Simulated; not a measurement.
# SiO2: substituted relatives, part 4 of 4

The structure type of SiO2 is kept and its elements are changed: O → Te. Wanted are volume, gap and formation energy of each.

DFT PBE, scalar-relativistic, plane waves, PAW. Earlier steps stand in the parts before.

### Step 7. Changing settings: mp_grid.shift [0.5, 0.5, 0.5], accuracy medium, ecutwfc left out

input.yaml reads:

```yaml
crystal:
  lattice:
    - [0.0, 8.1027593469, 10.2464744748]
    - [3.3320342244, 0.0, 10.2464744748]
    - [3.3320342244, 8.1027593469, 0.0]
  atoms:
    - { symbol: Si, position: [0.5595618984, 0.5595618984, 0.9404381016] }
    - { symbol: Si, position: [0.3095618984, 0.3095618984, 0.6904381016] }
    - { symbol: Si, position: [0.6904381016, 0.6904381016, 0.3095618984] }
    - { symbol: Si, position: [0.9404381016, 0.9404381016, 0.5595618984] }
    - { symbol: Te, position: [0.625, 0.125, 0.625] }
    - { symbol: Te, position: [0.625, 0.625, 0.125] }
    - { symbol: Te, position: [0.625, 0.625, 0.625] }
    - { symbol: Te, position: [0.125, 0.625, 0.625] }
    - { symbol: Te, position: [0.1584381097, 0.8415618903, 0.1584381097] }
    - { symbol: Te, position: [0.8415618903, 0.1584381097, 0.8415618903] }
    - { symbol: Te, position: [0.4084381097, 0.0915618903, 0.4084381097] }
    - { symbol: Te, position: [0.0915618903, 0.4084381097, 0.0915618903] }
kpoints:
  mp_grid: { grid: [6, 6, 6], shift: [0.5, 0.5, 0.5] }
hamiltonian:
  xc: pbe
scf:
  occupations: { method: gaussian, width: 0.1 }
output:
  forces: true
  eigenvalues: true
  stress: true
accuracy: medium
```

Command:

```
dft run input.yaml --threads 2 --pin off --max-ram 5120MiB --backend cpu --events-out ev --progress --plain --runs-dir out
```

What it wrote, cut to the lines that bear on the results:

```text
Warning: crystal.symmetry: narrowed to the stabiliser of the k-point mesh — unitary ops 8 → 2; excluded 6 operations that carry a point of the 6×6×6 mesh (shift [0.5, 0.5, 0.5]) off the mesh (the run samples exactly the mesh kpoints.mp_grid names, as under crystal.symmetry.detect: false, [...]
Warning: RAYON_NUM_THREADS=2 ignored (pool sized by the plan → 2); use --threads N
[...]
Pseudopotentials: kind: paw
Pseudopotential: Si, paw, valence charge 4, recommended cutoff 420 eV (normal), Si.paw
Pseudopotential: Te, paw, valence charge 16, recommended cutoff 420 eV (normal), Te.paw
[...]
  atom   2  Si    -0.00037982     0.00035419     0.00122260
  atom   3  Si     0.00032281     0.00049490     0.00052450
  atom   4  Si     0.00037982    -0.00035419    -0.00122260
  atom   5  Te     0.00000000     0.00000000     0.00000000
  atom   6  Te     0.00000000     0.00000000     0.00000000
  atom   7  Te     0.00000000     0.00000000     0.00000000
  atom   8  Te     0.00000000     0.00000000     0.00000000
[...]
--- Stress (GPa, compression-positive) ---
        0.015326       0.000091       0.000042
        0.000091       0.009890       0.000319
        0.000042       0.000319      -0.000181
  P = ⅓ Tr σ = 0.0083 GPa (0.083 kbar)
--- Band table (eV; the first three rows and the last of 108) ---
[...]
```

Run time: 2.9 min. Hardware: 2 threads of Arm Neoverse V1, shared host; peak memory 3.2 GiB.

| run | ending | energy change | pressure (GPa) | gap (eV) | force (eV/Å) | cycles | time |
| --- | --- | --- | --- | --- | --- | --- | --- |
| step 6 | converged | 0 | 0.0 | 0.00 | 0.00 | - | 5.8 min |
| variant | converged | +0.3 meV/atom | 0.0 | 0.00 | 0.00 | 7 | 2.9 min |

Changing the k-point mesh and accuracy level leaves the energy as it was (+0.3 meV/atom).

### Step 8. The crystals compared

Lengths are those of the vectors of the cell that was run:

| swap | formula | volume (Å³/atom) | a (Å) | b (Å) | c (Å) | gap (eV) | space group | ΔH_f (eV/atom) |
| --- | --- | --- | --- | --- | --- | --- | --- | --- |
| none | SiO2 | 14.02 | 8.822 | 7.799 | 5.322 | 5.60 d | Fddd (70) | -2.768 |
| O → Te | SiTe2 | 46.11 | 13.063 | 10.775 | 8.761 | metal | Fddd (70) | 0.302 |

Lengths are those of the computed cell. Gaps are Kohn-Sham gaps over the whole zone (d direct, i indirect). ΔH_f is taken against the elements in their standard states, computed with the same functional; temperature and zero-point motion are left out.

### Step 9. Results

What follows sums up all 4 parts.

```
                                                                                          quantity                                                value
                                                                                    O → Te (SiTe2)  46.11 Å³/atom, gap none (metal), ΔH_f +0.30 eV/atom
step 7, run with mp_grid.shift [0.5, 0.5, 0.5], accuracy medium, ecutwfc left out (against step 6)                                        +0.3 meV/atom
```

**Reading.** The volume per atom moves by +228.8 % with O → Te. The start has a gap, but SiTe2 comes out metallic at this semilocal level, which can close small gaps. SiO2 has the lowest formation energy in this structure (-2.77 eV/atom). SiTe2 lies above the elements, so it would not form from them in this structure. A negative value alone does not show stability: other structures and competing compounds were not computed. These runs have no spin-orbit coupling; with Te it would split and shift bands.
